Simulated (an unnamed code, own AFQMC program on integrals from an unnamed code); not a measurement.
# V+ (triplet): AFQMC on the coupled-cluster ladder, def2-SVP

Aim: compute V+ (triplet) with auxiliary-field quantum Monte Carlo on the same integrals as coupled cluster, and set the energies side by side.

The runs use the unnamed code, Gaussian basis, and an in-house AFQMC program on its integrals; all values are calculated; def2-SVP, frozen cores.

The runs, in order: Full CI; PBE (unrestricted); r2SCAN (unrestricted); PBE0 (unrestricted); B3LYP (unrestricted); wB97M-V (unrestricted); B2PLYP (unrestricted); CCSD(T) on ROHF; Full CI; Phaseless AFQMC, CISD trial on ROHF; Phaseless AFQMC, CISD trial on ROHF; CCSD(T) on UHF; Full CI.

7 further runs of the same task are left out: 1 for a known fault of the program, 6 that didn't finish.

## Step 1: The atom

A free atom, in its lowest state of this spin that the program finds.

1 atom, charge 1, spin multiplicity 3.

## Step 2: Full CI

in.yaml reads:

```yaml
crystal:
  periodic: [false, false, false]
  atoms:
    - {symbol: V, position_ang: [0.000000, 0.000000, 0.000000]}
basis:
  gaussian: {orbitals: def2-SVP}
total_charge: 1
magnetization: {spin_polarized: false, initial_magnetization: 2}
correlation: {method: fci, electrons: outside_noble_gas}
```

Run with:

```console
$ dft run in.yaml --threads 1 --pin off --events-out ev --progress --plain --max-ram 1382MiB
```

Output, shortened:

```text
Functional definition: HF
  name "HF"
  cite "Fock, Z. Phys. 61, 126 (1930) doi:10.1007/BF01340294"
  parent pbe
[...]
313 factors; integrals over basis functions are off by at most 4.0e-8 eV
[...]
mean field -25645.14377114 eV, -942.4416506866 hartree, gradient 1.6e-6 eV, S^2 2.000000; 19 other end points of the search recorded, 0 dependent functions left out
[...]
determinant -25645.10088112 eV, -942.4400745076 hartree, with singles and doubles -25646.41989583 eV, -942.4885474039 hartree
determinant -25645.09536166 eV, -942.4398716711 hartree, with singles and doubles -25646.08807514 eV, -942.4763532187 hartree
determinant -25645.09515709 eV, -942.4398641533 hartree, with singles and doubles -25646.08462798 eV, -942.4762265378 hartree
determinant -25645.09495202 eV, -942.4398566171 hartree, with singles and doubles -25646.48602477 eV, -942.4909775977 hartree
determinant -25645.10088112 eV, -942.4400745076 hartree, with singles and doubles -25646.50204837 eV, -942.4915664540 hartree
determinant -25645.09536166 eV, -942.4398716711 hartree, with singles and doubles -25646.09729679 eV, -942.4766921079 hartree
determinant -25645.09515709 eV, -942.4398641533 hartree, with singles and doubles -25646.09480926 eV, -942.4766006928 hartree
determinant -25645.09495202 eV, -942.4398566171 hartree, with singles and doubles -25646.50345846 eV, -942.4916182738 hartree
unrestricted determinant -25647.23827411 eV, -942.5186222511 hartree, S^2 3.0020
9 core orbitals not correlated: weight in the atoms' cores, before any rotation towards them, 1.000 or more for the frozen orbitals, at most 0.000 for the correlated occupied ones
reference -25645.10088112 eV, -942.4400745076 hartree; 3, 1 occupied and 19, 21 virtual orbitals, 313 factors
state -25647.46316823 eV, -942.5268869577 hartree
9 core orbitals not correlated: weight in the atoms' cores, before any rotation towards them, 1.000 or more for the frozen orbitals, at most 0.000 for the correlated occupied ones
state -25647.48574870 eV, -942.5277167744 hartree
Total energy: -25647.48574870 eV, -942.5277167744 hartree
```

Run time: 1.8 s. Hardware: 1 thread of AMD EPYC 9R45 (Zen 5), shared host.

From the report: 6,664 determinants, symmetry B1g.

## Step 3: PBE (unrestricted)

in.yaml reads:

```yaml
crystal:
  periodic: [false, false, false]
  atoms:
    - {symbol: V, position_ang: [0.000000, 0.000000, 0.000000]}
basis:
  gaussian: {orbitals: def2-SVP}
total_charge: 1
magnetization: {spin_polarized: true, initial_magnetization: 2}
hamiltonian: {xc: {name: PBE}}
output: {orbitals: {seedname: orbitals}}
```

Launched as before.

Output, shortened:

```text
Functional definition: PBE
  name "PBE"
  cite "Perdew, Burke & Ernzerhof, Phys. Rev. Lett. 77, 3865 (1996) doi:10.1103/PhysRevLett.77.3865"
  parent pbe
[...]
358 factors; their error is unknown
[...]
mean field -25667.11632623 eV, -943.2491271925 hartree, gradient 2.8e-6 eV, S^2 2.976392; 11 other end points of the search recorded, 0 dependent functions left out
reference -25667.11635860 eV, -943.2491283822 hartree; 12, 10 occupied and 19, 21 virtual orbitals, 358 factors
Total energy: -25667.11635860 eV, -943.2491283822 hartree
```

Wall time 8 s (1 thread of AMD EPYC 9R45 (Zen 5), shared host).

From the report: ⟨S²⟩ of the determinant 2.976 (pure triplet: 2.00). The determinant is far from a pure spin state, so its energy mixes those of several spin states (harmless only where they are near-degenerate, as at dissociation).

## Step 4: r2SCAN (unrestricted)

in.yaml: that of step 3 with these lines changed.

```diff
@@ -8,3 +8,2 @@
 magnetization: {spin_polarized: true, initial_magnetization: 2}
-hamiltonian: {xc: {name: PBE}}
-output: {orbitals: {seedname: orbitals}}
+hamiltonian: {xc: {name: r2SCAN}}
```

Same command.

Output, shortened:

```text
Functional definition: r2SCAN
  name "r2SCAN"
  cite "Furness, Kaplan, Ning, Perdew & Sun, J. Phys. Chem. Lett. 11, 8208 (2020) doi:10.1021/acs.jpclett.0c02405"
  cite "Furness, Kaplan, Ning, Perdew & Sun, J. Phys. Chem. Lett. 11, 9248 (2020) doi:10.1021/acs.jpclett.0c03077"
  parent r2scan
[...]
358 factors; their error is unknown
[...]
mean field -25673.01266643 eV, -943.4658136984 hartree, gradient 5.9e-6 eV, S^2 3.001422; 17 other end points of the search recorded, 0 dependent functions left out
reference -25673.01267760 eV, -943.4658141086 hartree; 12, 10 occupied and 19, 21 virtual orbitals, 358 factors
Total energy: -25673.01267760 eV, -943.4658141086 hartree
```

Run time: 11 s. Hardware: 1 thread of AMD EPYC 9R45 (Zen 5), shared host.

From the report: ⟨S²⟩ of the determinant 3.001 (pure triplet: 2.00). The determinant is far from a pure spin state, so its energy mixes those of several spin states (harmless only where they are near-degenerate, as at dissociation).

## Step 5: PBE0 (unrestricted)

in.yaml: that of step 4 with these lines changed.

```diff
@@ -8,2 +8,3 @@
 magnetization: {spin_polarized: true, initial_magnetization: 2}
-hamiltonian: {xc: {name: r2SCAN}}
+hamiltonian: {xc: {name: PBE0}}
+output: {orbitals: {seedname: orbitals}}
```

Same command.

Output, shortened:

```text
Functional definition: PBE0
  name "PBE0"
  cite "Adamo & Barone, J. Chem. Phys. 110, 6158 (1999) doi:10.1063/1.478522"
  cite "Perdew, Burke & Ernzerhof, Phys. Rev. Lett. 77, 3865 (1996) doi:10.1103/PhysRevLett.77.3865"
  parent pbe
[...]
233 factors; integrals over basis functions are off by at most 1.5e-4 eV
[...]
mean field -25668.15234398 eV, -943.2872001426 hartree, gradient 3.2e-6 eV, S^2 3.000948; 20 other end points of the search recorded, 0 dependent functions left out
reference -25668.15236578 eV, -943.2872009438 hartree; 12, 10 occupied and 19, 21 virtual orbitals, 233 factors
Total energy: -25668.15236578 eV, -943.2872009438 hartree
```

Run time: 8.5 s. Hardware: 1 thread of AMD EPYC 9R45 (Zen 5), shared host.

From the report: ⟨S²⟩ of the determinant 3.001 (pure triplet: 2.00). The determinant is far from a pure spin state, so its energy mixes those of several spin states (harmless only where they are near-degenerate, as at dissociation).

## Step 6: B3LYP (unrestricted)

in.yaml: that of step 5 with these lines changed.

```diff
@@ -8,3 +8,2 @@
 magnetization: {spin_polarized: true, initial_magnetization: 2}
-hamiltonian: {xc: {name: PBE0}}
-output: {orbitals: {seedname: orbitals}}
+hamiltonian: {xc: {name: B3LYP}}
```

Launched as before.

Output, shortened:

```text
Functional definition: B3LYP
  name "B3LYP"
  cite "Stephens, Devlin, Chabalowski & Frisch, J. Phys. Chem. 98, 11623 (1994) doi:10.1021/j100096a001"
  cite "Becke, Phys. Rev. A 38, 3098 (1988) doi:10.1103/PhysRevA.38.3098"
  cite "Lee, Yang & Parr, Phys. Rev. B 37, 785 (1988) doi:10.1103/PhysRevB.37.785"
  cite "Vosko, Wilk & Nusair, Can. J. Phys. 58, 1200 (1980) doi:10.1139/p80-159"
[...]
233 factors; integrals over basis functions are off by at most 1.5e-4 eV
[...]
mean field -25674.27985700 eV, -943.5123820928 hartree, gradient 9.8e-7 eV, S^2 3.000794; 25 other end points of the search recorded, 0 dependent functions left out
reference -25674.27999800 eV, -943.5123872746 hartree; 12, 10 occupied and 19, 21 virtual orbitals, 233 factors
Total energy: -25674.27999800 eV, -943.5123872746 hartree
```

Run time: 8.5 s. Hardware: 1 thread of AMD EPYC 9R45 (Zen 5), shared host.

From the report: ⟨S²⟩ of the determinant 3.001 (pure triplet: 2.00). The determinant is far from a pure spin state, so its energy mixes those of several spin states (harmless only where they are near-degenerate, as at dissociation).

## Step 7: wB97M-V (unrestricted)

in.yaml: that of step 6 with these lines changed.

```diff
@@ -8,2 +8,3 @@
 magnetization: {spin_polarized: true, initial_magnetization: 2}
-hamiltonian: {xc: {name: B3LYP}}
+hamiltonian: {xc: {name: wB97M-V}}
+output: {orbitals: {seedname: orbitals}}
```

The command is unchanged.

Output, shortened:

```text
Functional definition: wB97M-V
  name "wB97M-V"
  cite "Mardirossian & Head-Gordon, J. Chem. Phys. 144, 214110 (2016) doi:10.1063/1.4952647"
  cite "Becke, J. Chem. Phys. 107, 8554 (1997) doi:10.1063/1.475007"
  cite "Vydrov & Van Voorhis, J. Chem. Phys. 133, 244103 (2010) doi:10.1063/1.3521275"
  # Of w^i u^j: cxij and so on, Table III.
[...]
  gx(w, u) = 1 - cx + cx01*u + cx10*w
  gss(w, u) = css00 + css04*u^4 + css10*w + css20*w^2 + css43*w^4*u^3
  gos(w, u) = cos00 + cos10*w + (cos20 + cos21*u)*w^2 + (cos60 + cos61*u)*w^6
[...]
      + integral(e_c_pw_mod_opposite_spin*gos(b97_w_opposite, b97_u_opposite)) + vv10(b, c)
233 factors; integrals over basis functions are off by at most 1.5e-4 eV
49 factors; integrals over basis functions are off by at most 4.2e-4 eV
[...]
mean field -25672.22236349 eV, -943.4367706009 hartree, gradient 5.8e-6 eV, S^2 3.000550; 10 other end points of the search recorded, 0 dependent functions left out
reference -25672.22238529 eV, -943.4367714021 hartree; 12, 10 occupied and 19, 21 virtual orbitals, 233 factors
Total energy: -25672.22238529 eV, -943.4367714021 hartree
```

It took 17 s on 1 thread of AMD EPYC 9R45 (Zen 5), shared host.

From the report: ⟨S²⟩ of the determinant 3.001 (pure triplet: 2.00). The determinant is far from a pure spin state, so its energy mixes those of several spin states (harmless only where they are near-degenerate, as at dissociation).

## Step 8: B2PLYP (unrestricted)

in.yaml: that of step 7 with these lines changed.

```diff
@@ -8,3 +8,3 @@
 magnetization: {spin_polarized: true, initial_magnetization: 2}
-hamiltonian: {xc: {name: wB97M-V}}
-output: {orbitals: {seedname: orbitals}}
+hamiltonian: {xc: {name: B2PLYP}}
+correlation: {electrons: outside_noble_gas}
```

Launched as before.

Output, shortened:

```text
Functional definition: B2PLYP
  name "B2PLYP"
  cite "Grimme, J. Chem. Phys. 124, 034108 (2006) doi:10.1063/1.2148954"
  cite "Becke, Phys. Rev. A 38, 3098 (1988) doi:10.1103/PhysRevA.38.3098"
  cite "Lee, Yang & Parr, Phys. Rev. B 37, 785 (1988) doi:10.1103/PhysRevB.37.785"
[...]
233 factors; integrals over basis functions are off by at most 1.5e-4 eV
[...]
mean field -25666.68579597 eV, -943.2333054974 hartree, gradient 9.9e-7 eV, S^2 3.001031; 14 other end points of the search recorded, 0 dependent functions left out
9 core orbitals not correlated: weight in the atoms' cores, before any rotation towards them, 1.000 or more for the frozen orbitals, at most 0.000 for the correlated occupied ones
reference -25666.68589325 eV, -943.2333090726 hartree; 3, 1 occupied and 19, 21 virtual orbitals, 233 factors
second order -0.58606704 eV of doubles, -0.00000000 eV of singles
Total energy: -25666.84413136 eV, -943.2391242155 hartree
```

It took 2.7 s on 1 thread of AMD EPYC 9R45 (Zen 5), shared host.

From the report: ⟨S²⟩ of the determinant 3.001 (pure triplet: 2.00). The determinant is far from a pure spin state, so its energy mixes those of several spin states (harmless only where they are near-degenerate, as at dissociation).

[end of part 1 of 2]
